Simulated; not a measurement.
# FeAs2 (Pnnm): the equilibrium volume, part 2 of 3

At what volume is FeAs2 (Pnnm) free of pressure?

DFT r²SCAN, scalar-relativistic, plane waves, PAW (the target; the first runs use scalar-relativistic PBE). The steps go on from the part before.

## (3) First run at r²SCAN

Input file input.yaml:

```yaml
crystal:
  lattice:
    - [5.303451984, 0.0, 0.0]
    - [0.0, 5.9894871743, 0.0]
    - [0.0, 0.0, 2.8851284124]
  atoms:
    - { symbol: Fe, position: [0.0, 0.0, 0.0], spin: 2.5 }
    - { symbol: Fe, position: [0.5, 0.5, 0.5], spin: 2.5 }
    - { symbol: As, position: [0.1789764481, 0.3610040347, 0.0] }
    - { symbol: As, position: [0.8210235519, 0.6389959653, 0.0] }
    - { symbol: As, position: [0.6789764481, 0.1389959653, 0.5] }
    - { symbol: As, position: [0.3210235519, 0.8610040347, 0.5] }
basis:
  ecutwfc: 500
  ecutrho_ratio: 4
kpoints:
  mp_grid: { grid: [6, 6, 10] }
hamiltonian:
  xc: r2scan
scf:
  occupations: { method: gaussian, width: 0.05 }
output:
  forces: true
  stress: true
  eigenvalues: true
  populations: true
magnetization:
  spin_polarized: true
relax:
  f_tol: 0.02
  max_steps: 40
  cell: { stress_tol: 0.2, fix: [volume] }
```

Started as:

```bash
$ dft run input.yaml --threads 4 --pin off --max-ram 7168MiB --backend cpu --events-out ev --progress --plain --runs-dir out
```

The program printed:

```text
Warning: RAYON_NUM_THREADS=4 ignored (pool sized by the plan → 4); use --threads N
Engine: dft, aarch64-unknown-linux-gnu
Pseudopotentials: kind: paw
Pseudopotential: Fe, paw, valence charge 16, recommended cutoff 500 eV (meta_gga), Fe.paw
Pseudopotential: As, paw, valence charge 15, recommended cutoff 500 eV (meta_gga), As.paw
Functional definition: r2SCAN
  parameter k0 = 0.174
  parameter k1 = 0.065
  parameter a1 = 4.9479
  exchange = r2scan_x(k0 = k0, k1 = k1, a1 = a1)
  correlation = r2scan_c
Crystal: 6 atoms, lattice volume = 91.646 Å³
Basis set: ecut = 500 eV, 2333 PW (Γ), exchange–correlation on 160×180×96 points (64 copies of the dense FFT grid, shifted against one another)
Bands: 59, of which v1, the nominal top of the filled ones, is band 46 counted from 1 (45 counted from 0)
Symmetry: 8 space group operations
Space group: Pnnm (ITA 58), of the structure as read, at distance tolerance 4.5e-5 Å
Magnetic group: BNS 58.393 (UNI 491), of the structure as read, at distance tolerance 4.5e-5 Å
k-points: 96 of 360
Non-local potential: Fe, projectors of the file, l = 0: 3, l = 1: 2, l = 2: 3, l = 3: 1
Non-local potential: As, projectors of the file, l = 0: 2, l = 1: 2, l = 2: 3, l = 3: 1
PAW form: soft (Blöchl's): semilocal exchange-correlation on the pseudo side does not see the compensation charge
PAW frozen core: Fe, regenerated for the run's functional (the file was generated under x = pbe(κ = 0.804, μ = 0.2195149727645171), c = pbe(β = 0.06672455060314922))
PAW frozen core: As, regenerated for the run's functional (the file was generated under x = pbe(κ = 0.804, μ = 0.2195149727645171), c = pbe(β = 0.06672455060314922))
PAW one-centre angular grid: Fe, 590 points (default); XC on 160 Gauss nodes
PAW one-centre angular grid: As, 590 points (default); XC on 160 Gauss nodes
Initial density: superposition of atomic densities (chi_scale 0.1, normalization cell)
Starting moments: Σ|m| = 5 μB on 2 of 6 sites
Initial wavefunctions: pseudopotential atomic-orbital guess
Functional: x = r2scan, c = r2scan; τ floored in thin density (d = 2e-4 eV/Å³)
iter 1 solved again at ethr=1.64e-3 eV; its pass at ethr=3.10e-3 eV (dr2=1.51e0 eV) is discarded
SCF iter   1: F=—  HF=-28428.063121 eV  |F-HF|=—  |Δ(HF+E_count)|=         —  Δρ=3.10e-2 (↑3.10e-2 ↓2.81e-2)  dr2=1.65e0  dr2_τ=2.08e-2  dr2_m=2.05e-1  M=3.320 μB ∫|m|=5.072 μB  β_m=0.89  ethr=1.64e-3  ⟨swp⟩=2.8  Hψ=56504  notcnv=0
Mixer restart at iter 1: flushing history
preconditioner: auto → Kerker (q_TF=auto, 2.730 Å⁻¹)  [metal: Δε(μ)=0.004 eV  Ē_g=10.035 eV  σ=0.050 eV  W_gap=0.05  n_scr=38 (ndim 8)  ℏωp=23.3 eV  f_vac=0.000  D(μ)=4.04/eV (n_scr^D=38)]
spin=Collinear: Kerker preconditioning applied to the charge; magnetization (m = ρ↑ − ρ↓) channel mixes plain (no charge-response kernel on spin).
SCF iter   2: F=—  HF=-28428.332234 eV  |F-HF|=—  |Δ(HF+E_count)|=   2.69e-1  Δρ=1.79e-2 (↑1.51e-2 ↓1.79e-2)  dr2=1.24e0  dr2_τ=3.24e-3  dr2_m=1.81e-2  M=3.058 μB ∫|m|=5.081 μB  β_m=1.00  ethr=1.64e-3  ⟨swp⟩=3.2  Hψ=18544  notcnv=0  defer=552  κ⁻¹=1.0e0(r=1)
SCF iter   3: F=—  HF=-28428.996916 eV  |F-HF|=—  |Δ(HF+E_count)|=   6.65e-1  Δρ=1.66e-2 (↑1.32e-2 ↓1.66e-2)  dr2=1.24e0  dr2_τ=1.86e-3  dr2_m=1.29e-2  M=2.943 μB ∫|m|=4.957 μB  β_m=1.00  ethr=1.35e-3  ⟨swp⟩=2.0  Hψ=14486  notcnv=0  defer=987  κ⁻¹=1.3e-2(r=2)
SCF iter   4: F=—  HF=-28430.136600 eV  |F-HF|=—  |Δ(HF+E_count)|=    1.14e0  Δρ=1.19e-2 (↑9.89e-3 ↓1.19e-2)  dr2=8.00e-1  dr2_τ=7.42e-4  dr2_m=1.14e-2  M=2.689 μB ∫|m|=4.543 μB  β_m=1.00  ethr=1.34e-3  ⟨swp⟩=2.1  Hψ=14460  notcnv=0  defer=997  κ⁻¹=9.1e-3(r=3)
SCF iter   5: F=—  HF=-28429.859883 eV  |F-HF|=—  |Δ(HF+E_count)|=   2.77e-1  Δρ=7.61e-3 (↑7.25e-3 ↓7.61e-3)  dr2=1.02e-1  dr2_τ=1.85e-3  dr2_m=3.32e-3  M=2.031 μB ∫|m|=3.520 μB  β_m=1.00  ethr=8.70e-4  ⟨swp⟩=3.0  Hψ=22111  notcnv=0  defer=974  κ⁻¹=2.7e-3(r=4)
SCF iter   6: F=—  HF=-28430.475597 eV  |F-HF|=—  |Δ(HF+E_count)|=         —  Δρ=1.23e-2 (↑1.23e-2 ↓5.63e-3)  dr2=4.44e-2  dr2_τ=9.01e-4  dr2_m=5.67e-2  M=1.893 μB ∫|m|=3.165 μB  β_m=1.00  ethr=1.10e-4  ⟨swp⟩=2.9  Hψ=23618  notcnv=0  defer=976
Mixer restart at iter 6: flushing history
SCF iter   7: F=—  HF=-28431.997552 eV  |F-HF|=—  |Δ(HF+E_count)|=         —  Δρ=7.55e-2 (↑7.55e-2 ↓7.05e-2)  dr2=2.24e-1  dr2_τ=6.40e-2  dr2_m=4.25e0  M=0.000 μB ∫|m|=0.646 μB  β_m=1.00  ethr=4.82e-5  ⟨swp⟩=2.0  Hψ=13873  notcnv=0  defer=975
Mixer restart at iter 7: flushing history
SCF iter   8: F=—  HF=-28430.860334 eV  |F-HF|=—  |Δ(HF+E_count)|=    1.14e0  Δρ=1.12e-2 (↑1.12e-2 ↓5.60e-3)  dr2=3.97e-2  dr2_τ=5.63e-4  dr2_m=5.30e-2  M=0.000 μB ∫|m|=0.261 μB  β_m=0.30  ethr=5.43e-5  ⟨swp⟩=3.1  Hψ=24471  notcnv=0  defer=971
SCF iter   9: F=—  HF=-28430.874202 eV  |F-HF|=—  |Δ(HF+E_count)|=   1.39e-2  Δρ=8.17e-3 (↑8.17e-3 ↓5.13e-3)  dr2=1.74e-2  dr2_τ=8.17e-4  dr2_m=3.35e-2  M=0.000 μB ∫|m|=0.222 μB  β_m=0.30  ethr=4.32e-5  ⟨swp⟩=2.0  Hψ=15031  notcnv=0  defer=980  κ⁻¹=1.0e0(r=1)
SCF iter  10: F=—  HF=-28430.889262 eV  |F-HF|=—  |Δ(HF+E_count)|=   1.51e-2  Δρ=3.12e-3 (↑2.81e-3 ↓3.12e-3)  dr2=1.76e-3  dr2_τ=1.60e-4  dr2_m=6.75e-3  M=0.000 μB ∫|m|=0.103 μB  β_m=0.30  ethr=1.89e-5  ⟨swp⟩=2.0  Hψ=21642  notcnv=0  defer=989  κ⁻¹=3.2e-2(r=2)
SCF iter  11: F=—  HF=-28430.890193 eV  |F-HF|=—  |Δ(HF+E_count)|=   9.31e-4  Δρ=1.14e-3 (↑5.44e-4 ↓1.14e-3)  dr2=6.23e-4  dr2_τ=1.98e-5  dr2_m=2.97e-4  M=0.000 μB ∫|m|=0.029 μB  β_m=0.30  ethr=1.92e-6  ⟨swp⟩=2.1  Hψ=21481  notcnv=0  defer=989  κ⁻¹=7.7e-3(r=3)
SCF iter  12: F=—  HF=-28430.890990 eV  |F-HF|=—  |Δ(HF+E_count)|=   7.97e-4  Δρ=5.30e-4 (↑4.39e-4 ↓5.30e-4)  dr2=3.39e-4  dr2_τ=3.50e-6  dr2_m=5.55e-5  M=0.000 μB ∫|m|=0.018 μB  β_m=0.30  ethr=6.77e-7  ⟨swp⟩=2.0  Hψ=21279  notcnv=0  defer=989  κ⁻¹=2.1e-3(r=4)
SCF iter  13: F=—  HF=-28430.891378 eV  |F-HF|=—  |Δ(HF+E_count)|=   3.88e-4  Δρ=3.06e-4 (↑2.57e-4 ↓3.06e-4)  dr2=1.95e-4  dr2_τ=1.03e-6  dr2_m=2.68e-5  M=0.000 μB ∫|m|=0.014 μB  β_m=0.30  ethr=3.68e-7  ⟨swp⟩=2.0  Hψ=19768  notcnv=0  defer=989  κ⁻¹=6.2e-5(r=5)
SCF iter  14: F=—  HF=-28430.891386 eV  |F-HF|=—  |Δ(HF+E_count)|=   7.39e-6  Δρ=1.73e-4 (↑1.50e-4 ↓1.73e-4)  dr2=2.78e-5  dr2_τ=4.32e-7  dr2_m=1.54e-5  M=0.000 μB ∫|m|=0.011 μB  β_m=0.30  ethr=2.12e-7  ⟨swp⟩=2.7  Hψ=17497  notcnv=0  defer=989  κ⁻¹=2.9e-5(r=6)
SCF iter  15: F=—  HF=-28430.891407 eV  |F-HF|=—  |Δ(HF+E_count)|=   2.16e-5  Δρ=1.12e-4 (↑9.55e-5 ↓1.12e-4)  dr2=1.67e-5  dr2_τ=1.53e-7  dr2_m=3.79e-6  M=0.000 μB ∫|m|=0.006 μB  β_m=0.30  ethr=3.02e-8  ⟨swp⟩=2.0  Hψ=20172  notcnv=0  defer=989  κ⁻¹=1.3e-5(r=7)
SCF iter  16: F=—  HF=-28430.891411 eV  |F-HF|=—  |Δ(HF+E_count)|=   4.11e-6  Δρ=9.58e-5 (↑7.23e-5 ↓9.58e-5)  dr2=2.06e-5  dr2_τ=8.72e-8  dr2_m=1.25e-6  M=0.000 μB ∫|m|=0.004 μB  β_m=0.30  ethr=1.81e-8  ⟨swp⟩=2.0  Hψ=19758  notcnv=0  defer=989  κ⁻¹=1.9e-6(r=8)
SCF iter  17: F=—  HF=-28430.891411 eV  |F-HF|=—  |Δ(HF+E_count)|=   5.08e-8  Δρ=4.55e-5 (↑3.65e-5 ↓4.55e-5)  dr2=8.20e-7  dr2_τ=2.84e-8  dr2_m=1.08e-6  M=0.000 μB ∫|m|=0.003 μB  β_m=0.30  ethr=1.81e-8  ⟨swp⟩=2.0  Hψ=13579  notcnv=0  defer=989  κ⁻¹=2.4e-6(r=8)
SCF iter  18: F=—  HF=-28432.621180 eV  |F-HF|=—  |Δ(HF+E_count)|=         —  Δρ=7.36e-2 (↑7.36e-2 ↓7.06e-2)  dr2=2.53e-1  dr2_τ=6.32e-2  dr2_m=4.05e0  M=2.030 μB ∫|m|=2.336 μB  β_m=1.00  ethr=8.91e-10  ⟨swp⟩=2.2  Hψ=20264  notcnv=0  defer=989
Mixer restart at iter 18: flushing history
SCF iter  19: F=—  HF=-28430.659393 eV  |F-HF|=—  |Δ(HF+E_count)|=    1.96e0  Δρ=1.14e-2 (↑3.12e-3 ↓1.14e-2)  dr2=7.32e-2  dr2_τ=5.65e-4  dr2_m=3.87e-2  M=1.882 μB ∫|m|=2.658 μB  β_m=1.00  ethr=5.43e-5  ⟨swp⟩=3.0  Hψ=23324  notcnv=1  defer=991
SCF iter  20: F=—  HF=-28430.661245 eV  |F-HF|=—  |Δ(HF+E_count)|=   1.85e-3  Δρ=3.98e-3 (↑1.61e-3 ↓3.98e-3)  dr2=1.36e-2  dr2_τ=3.08e-4  dr2_m=4.20e-3  M=1.863 μB ∫|m|=2.765 μB  β_m=1.00  ethr=5.43e-5  ⟨swp⟩=2.0  Hψ=23223  notcnv=0  defer=988  κ⁻¹=1.0e0(r=1)
SCF iter  21: F=—  HF=-28430.666147 eV  |F-HF|=—  |Δ(HF+E_count)|=   4.90e-3  Δρ=1.49e-3 (↑1.21e-3 ↓1.49e-3)  dr2=4.40e-3  dr2_τ=6.97e-5  dr2_m=6.92e-5  M=1.855 μB ∫|m|=2.830 μB  β_m=1.00  ethr=1.47e-5  ⟨swp⟩=2.0  Hψ=17291  notcnv=0  defer=988  κ⁻¹=1.5e-2(r=2)
SCF iter  22: F=—  HF=-28430.676640 eV  |F-HF|=—  |Δ(HF+E_count)|=         —  Δρ=9.29e-4 (↑8.23e-4 ↓9.29e-4)  dr2=1.74e-3  dr2_τ=2.88e-5  dr2_m=1.25e-5  M=1.854 μB ∫|m|=2.861 μB  ethr=4.78e-6  ⟨swp⟩=2.0  Hψ=21136  notcnv=0  defer=988
Mixer restart at iter 22: flushing history
SCF iter  23: F=—  HF=-28430.891412 eV  |F-HF|=—  |Δ(HF+E_count)|=         —  Δρ=3.08e-5 (↑3.08e-5 ↓3.05e-5)  dr2=1.30e-6  dr2_τ=1.34e-8  dr2_m=2.80e-7  M=0.000 μB ∫|m|=0.002 μB  β_m=0.30  ethr=8.91e-10  ⟨swp⟩=3.6  Hψ=30652  notcnv=0  defer=830
SCF iter  24: F=—  HF=-28430.891412 eV  |F-HF|=—  |Δ(HF+E_count)|=   2.64e-7  Δρ=2.59e-5 (↑2.59e-5 ↓2.50e-5)  dr2=9.15e-7  dr2_τ=1.25e-8  dr2_m=2.28e-7  M=0.000 μB ∫|m|=0.002 μB  β_m=0.30  ethr=8.91e-10  ⟨swp⟩=2.0  Hψ=18805  notcnv=0  defer=830  κ⁻¹=1.0e0(r=1)
SCF iter  25: F=—  HF=-28430.891413 eV  |F-HF|=—  |Δ(HF+E_count)|=   3.09e-7  Δρ=1.09e-5 (↑1.09e-5 ↓1.05e-5)  dr2=9.39e-8  dr2_τ=2.36e-9  dr2_m=6.15e-8  M=0.000 μB ∫|m|=0.001 μB  β_m=0.30  ethr=8.91e-10  ⟨swp⟩=2.0  Hψ=20160  notcnv=0  defer=830  κ⁻¹=6.1e-3(r=2)
SCF iter  26: F=—  HF=-28430.891413 eV  |F-HF|=—  |Δ(HF+E_count)|=   2.62e-8  Δρ=1.01e-5 (↑9.89e-6 ↓1.01e-5)  dr2=5.43e-8  dr2_τ=1.72e-9  dr2_m=4.78e-8  M=0.000 μB ∫|m|=0.001 μB  β_m=0.30  ethr=1.02e-10  ⟨swp⟩=2.0  Hψ=20160  notcnv=0  defer=830  κ⁻¹=3.9e-3(r=3)
SCF iter  27: F=—  HF=-28430.891413 eV  |F-HF|=—  |Δ(HF+E_count)|=   9.74e-8  Δρ=8.22e-6 (↑8.11e-6 ↓8.22e-6)  dr2=4.48e-9  dr2_τ=1.17e-9  dr2_m=5.40e-8  M=0.000 μB ∫|m|=0.001 μB  β_m=0.30  ethr=5.90e-11  ⟨swp⟩=2.0  Hψ=20160  notcnv=0  defer=830  κ⁻¹=2.1e-3(r=4)
SCF iter  28: F=—  HF=-28430.891413 eV  |F-HF|=—  |Δ(HF+E_count)|=   1.12e-7  Δρ=4.35e-6 (↑3.92e-6 ↓4.35e-6)  dr2=2.43e-8  dr2_τ=2.43e-10  dr2_m=8.55e-9  M=0.000 μB ∫|m|=0.000 μB  β_m=0.30  ethr=4.87e-12  ⟨swp⟩=3.0  Hψ=28803  notcnv=0  defer=830  κ⁻¹=1.2e-4(r=5)
SCF iter  29: F=—  HF=-28430.891413 eV  |F-HF|=—  |Δ(HF+E_count)|=   3.64e-9  Δρ=1.66e-6 (↑1.53e-6 ↓1.66e-6)  dr2=5.72e-9  dr2_τ=4.97e-11  dr2_m=1.06e-9  M=0.000 μB ∫|m|=0.000 μB  β_m=0.30  ethr=4.87e-12  ⟨swp⟩=2.2  Hψ=20245  notcnv=0  defer=830  κ⁻¹=4.4e-5(r=6)
SCF iter  30: F=—  HF=-28430.891413 eV  |F-HF|=—  |Δ(HF+E_count)|=  3.89e-10  Δρ=1.57e-6 (↑1.49e-6 ↓1.57e-6)  dr2=6.93e-9  dr2_τ=2.18e-11  dr2_m=5.09e-11  M=0.000 μB ∫|m|=0.000 μB  β_m=0.30  ethr=4.87e-12  ⟨swp⟩=2.0  Hψ=20162  notcnv=0  defer=830  κ⁻¹=4.3e-5(r=7)
SCF iter  31: F=-28430.891413 eV  HF=-28430.891413 eV  |F-HF|=5.65e-9  |Δ(HF+E_count)|=  7.46e-10  Δρ=1.51e-6 (↑1.51e-6 ↓1.43e-6)  dr2=7.46e-9  dr2_τ=2.39e-11  dr2_m=3.27e-11  M=0.000 μB ∫|m|=0.000 μB  ethr=4.87e-12  ⟨swp⟩=6.7  Hψ=39359  notcnv=0
WARN: the starting moments were not kept: the SCF closed with an absolute magnetisation of 1.1e-5 μB, where they sum to 5 μB in size (2 sites). That is at most 0.1 of that sum. Measured as dr2_m measures the in/out step, that magnetisation stands 3.8e-11 eV from none, at or under the dr2_threshold of 1.0e-7 eV: it is no larger than a step whose dr2_m would equal this threshold. The system may hold no moment; this SCF shows only that its start led to no more than that. To try another start: raise the starting moments (crystal.atoms[].spin, magnetization.per_species, magnetization.initial_magnetization, or on a non-collinear deck that types none of these the spinor_matrix: blocks that start its atoms; where the total moment is fixed, keep their sum and leave initial_magnetization as it is; typed ones take the place of any that the run laid by itself, positive ones on a crystal's lanthanoids without a Hubbard term where scf.initial_density.shell_occupations: [] is typed) or, if the notice of its spin-set hold's release reads "site moments contracting" or "site moments show no strong build", lengthen the hold (scf.mixing.spin_hold: { on: { confirm: 4 } }). Each may lead to a state that holds a moment. A second SCF, from the converged charge density, with the starting moments and any scf.initial_density.shell_occupations laid on it anew, would have followed, and was not run: the deck does not ask for one (magnetization.retry_lost_moments is false, the default). To let it run, set magnetization.retry_lost_moments: true and run the deck again, where that key's refused combinations let it; where memory then withholds it, that run's warning says so.
SCF 1 converged in 31 iterations: F = -28430.891413 eV  dr2 = 7.46e-9
relax step   1: F+E_penalty+E_count = -28430.89141290 eV  Δ(F+E_penalty+E_count) = +0.000e0 eV  max|allowed force component| = 2.173e-1 eV/Å  Δτ_max = 0.0000 Å  P = -2.893 GPa  Ω = 91.646 Å³  fix = [volume]  reactions: volume -2.893 GPa  (31 SCF iters, dr2 threshold 1.00e-7 eV, accepted)
[... 20 lines left out ...]
relax step   2: F+E_penalty+E_count = -28430.89980563 eV  Δ(F+E_penalty+E_count) = -8.393e-3 eV  max|allowed force component| = 5.211e-2 eV/Å  Δτ_max = 0.0106 Å  P = -2.595 GPa  Ω = 91.646 Å³  energy of the carried Pulay correction = -6.874e-18 eV  fix = [volume]  reactions: volume -2.595 GPa  (11 SCF iters, dr2 threshold 6.00e-7 eV, accepted)
[... 14 lines left out ...]
relax step   3: F+E_penalty+E_count = -28430.90078670 eV  Δ(F+E_penalty+E_count) = -9.811e-4 eV  max|allowed force component| = 1.265e-2 eV/Å  Δτ_max = 0.0034 Å  P = -2.614 GPa  Ω = 91.646 Å³  energy of the carried Pulay correction = -6.874e-18 eV  fix = [volume]  reactions: volume -2.614 GPa  (8 SCF iters, dr2 threshold 6.00e-7 eV, accepted)
[... 16 lines left out ...]
relax step   4: F+E_penalty+E_count = -28430.90080136 eV  Δ(F+E_penalty+E_count) = -1.465e-5 eV  max|allowed force component| = 1.265e-2 eV/Å  Δτ_max = 0.0000 Å  P = -2.614 GPa  Ω = 91.646 Å³  fix = [volume]  reactions: volume -2.614 GPa  stress off target by 3.72e-2 GPa on what of the cell is left free  SCF on the basis re-selected at this cell (its energy is not comparable with the rows above)  (10 SCF iters)
basis re-selected at this cell: Δ(F+E_penalty+E_count) = -1.465e-5 eV, ΔP = -0.001 GPa vs the last step (what re-selecting the basis moved, of the pressure what is left beyond the Pulay correction that the steps carried, after the strain that the cell walked since its last selection, with what the two solves' SCF thresholds leave and, on support functions, any second-order correction that the steps lacked; it is no measure of the basis error at this ecutwfc). This SCF's stress stands 3.72e-2 GPa from its target on what of the cell is left free (relax.cell.stress_tol is 2.00e-1 GPa) and its largest allowed force component is 1.27e-2 eV/Å (relax.f_tol is 2.00e-2 eV/Å): within both
SCF converged after 10 iterations
Stability not checked: this state was not tested for a lower state beside it, because the mixer in use, unlike msr1, does not test its closes by its own steps (another_mixer; see scf.mixing.algorithm and scf.lower_state_search)
Magnetization: 0.0000 μB (46.0000 up, 46.0000 down)
Absolute magnetization: 0.0000 μB (∫|ρ↑−ρ↓|, with the PAW one-centre terms)
Spin contamination: 0.0000 ħ² per cell (⟨S²⟩ above its minimum at these occupations)
Per-site moments (μB) at R_I (Å): [(1.4418704665550877e-7, 0.9794395108723069), (1.4418704695486956e-7, 0.9794395108723069), (-5.2266595914032976e-8, 0.9794395108723069), (-5.226659598323565e-8, 0.9794395108723069), (-5.226659571191277e-8, 0.9794395108723069), (-5.22665957434262e-8, 0.9794395108723069)]
Free energy (F): -28430.900801 eV
Harris-Foulkes:  -28430.900801 eV  (|F-HF|=2.33e-10)
Internal energy: -28430.900801 eV  (E = F + TS)
E sigma→0 (E₀):  -28430.900801 eV
Fermi energy:    14.512215 eV
--- Per-component energies (eV) ---
  E_band       = -1293.084987
  E_kinetic    = 1127.194982
  E_local      = -10540.516137  (includes V_loc(G=0)·N_el)
  E_nonlocal   = -2243.824536
  E_hartree    = 5380.368629
  E_xc         = -528.286461
  E_vxc        = -681.403805  (∫ρ·V_xc dr)
  E_paw        = -10145.084208  (= ΣΔE_a)
  E_vpaw       = 242.455977  (= ΣTr[D̂ρ^β])
  E_aug_tail   = 0.000480  (compensation charges beyond the density's cutoff)
  E_vtau       = 42.269455  (kinetic-family band-sum trace: ∫τ·v_τ [+ j·A + Jᵃ·Aᵃ] dr)
  E_ewald      = -11474.344969
  E_core_change = -6.408581  (= ΣΔE_core)
  E_smearing   = -0.000000  (= −TS)
  E_closure    = 0.000000  (closes the sum)
  Σ components = -28430.900801   (vs F -28430.900801, Δ=0.00e0)
--- Forces (eV/Å), atoms counted from 1 ---
  atom   1  Fe    -0.00000000     0.00000000     0.00000000
  atom   2  Fe    -0.00000000    -0.00000000     0.00000000
  atom   3  As     0.01265297    -0.00022035    -0.00000000
  atom   4  As    -0.01265297     0.00022035     0.00000000
  atom   5  As     0.01265297     0.00022035    -0.00000000
  atom   6  As    -0.01265297    -0.00022035     0.00000000
  max |Σ_I F_I| component: 3.47e-18 eV/Å
--- Stress (GPa, compression-positive) ---
       -2.638771       0.000000      -0.000000
        0.000000      -2.576831       0.000000
       -0.000000       0.000000      -2.626448
  P = ⅓ Tr σ = -2.6140 GPa (-26.140 kbar)
--- Band table (eV; the first three rows and the last of 192) ---
  k-point 0 ↑: bands = ["-75.2632", "-75.2631", "-40.1768", "-40.1767", "-40.0922", "-40.0920", "-39.7213", "-39.7209", "-21.8957", "-21.8924", "-21.8406", "-21.8339", "-21.8338", "-21.8329", "-21.8070", "-21.8030", "-21.7536", "-21.7501", "-21.7500", "-21.7449", "-21.7426", "-21.7394", "-21.7371", "-21.7343", "-21.7093", "-21.7023", "-21.6883", "-21.6811", "-0.5723", "2.0878", "3.1178", "3.6399", "7.8643", "8.9696", "10.2099", "10.7182", "11.1543", "11.6873", "12.8776", "13.1511", "13.1642", "13.2161", "13.7248", "13.9501", "14.0343", "14.1853", "16.2206", "16.8661", "18.8179", "19.2611", "19.3993", "19.5468", "21.0529", "21.0985", "21.4081", "23.3580", "24.1343", "25.9314", "26.1556"]
[... 3 lines left out ...]
--- Relaxed structure (3 steps of the walk, 3 accepted, 1 SCFs on fresh bases) ---
  F+E_penalty+E_count = -28430.90080136 eV   max|allowed force component| = 1.265e-2 eV/Å   (the final SCF, on the basis selected at the relaxed cell)
  cell:  # Å, volume = 91.6460 Å³
    - [5.273456776638109, 1.9256628106934242e-33, 5.556981554548516e-19]
    - [2.1747595229429635e-33, 6.000842573598037, -1.279270307613508e-33]
    - [3.0230509144948346e-19, -6.162228925829156e-34, 2.8960483208629535]
  atoms:
    - { symbol: Fe, position: [1.362888644045984e-20, -1.607758634705084e-35, -1.9469828958000103e-35] }
    - { symbol: Fe, position: [0.5, 0.5, 0.5000000000000001] }
    - { symbol: As, position: [0.1788338019319232, 0.3633398320797564, 1.4555724846961392e-20] }
    - { symbol: As, position: [0.8211661980680768, 0.6366601679202436, -1.455572484696123e-20] }
    - { symbol: As, position: [0.6788338019319233, 0.13666016792024363, 0.5000000000000001] }
    - { symbol: As, position: [0.3211661980680768, 0.8633398320797564, 0.5000000000000001] }
--- Löwdin populations: 6 sites ---
  site symbol       q [e]    m [muB]
     0     Fe     15.6876     0.0000
     1     Fe     15.6876     0.0000
     2     As     15.0370    -0.0000
     3     As     15.0370    -0.0000
     4     As     15.0370    -0.0000
     5     As     15.0370    -0.0000
  spilling = 0.005183 (of n_electrons = 92.000000)
```

Run time: 4.7 min. Hardware: 4 threads of Arm Neoverse V1, shared host; peak memory 1.7 GiB.

How the relaxation went:

| step | energy from step 1 (meV/atom) | largest force component (eV/Å) | pressure (GPa) | volume (Å³/atom) |
| --- | --- | --- | --- | --- |
| 1 | 0.0 | 0.217 | -2.89 | 15.274 |
| 2 | -1.4 | 0.052 | -2.59 | 15.274 |
| 3 | -1.6 | 0.013 | -2.61 | 15.274 |
| 4 | -1.6 | 0.013 | -2.61 | 15.274 |

Step 1 is the start. Step 4 repeats the geometry before it on a plane-wave basis chosen anew for the final cell, which leaves the energy as it was. The run keeps the 8 symmetry operations that it found, so it can't reach a distortion that breaks them.

This gives: volume 15.274 Å³/atom, pressure -2.61 GPa, mesh gap 0.51 eV, no moment left.

(Continued in part 3 of 3.)
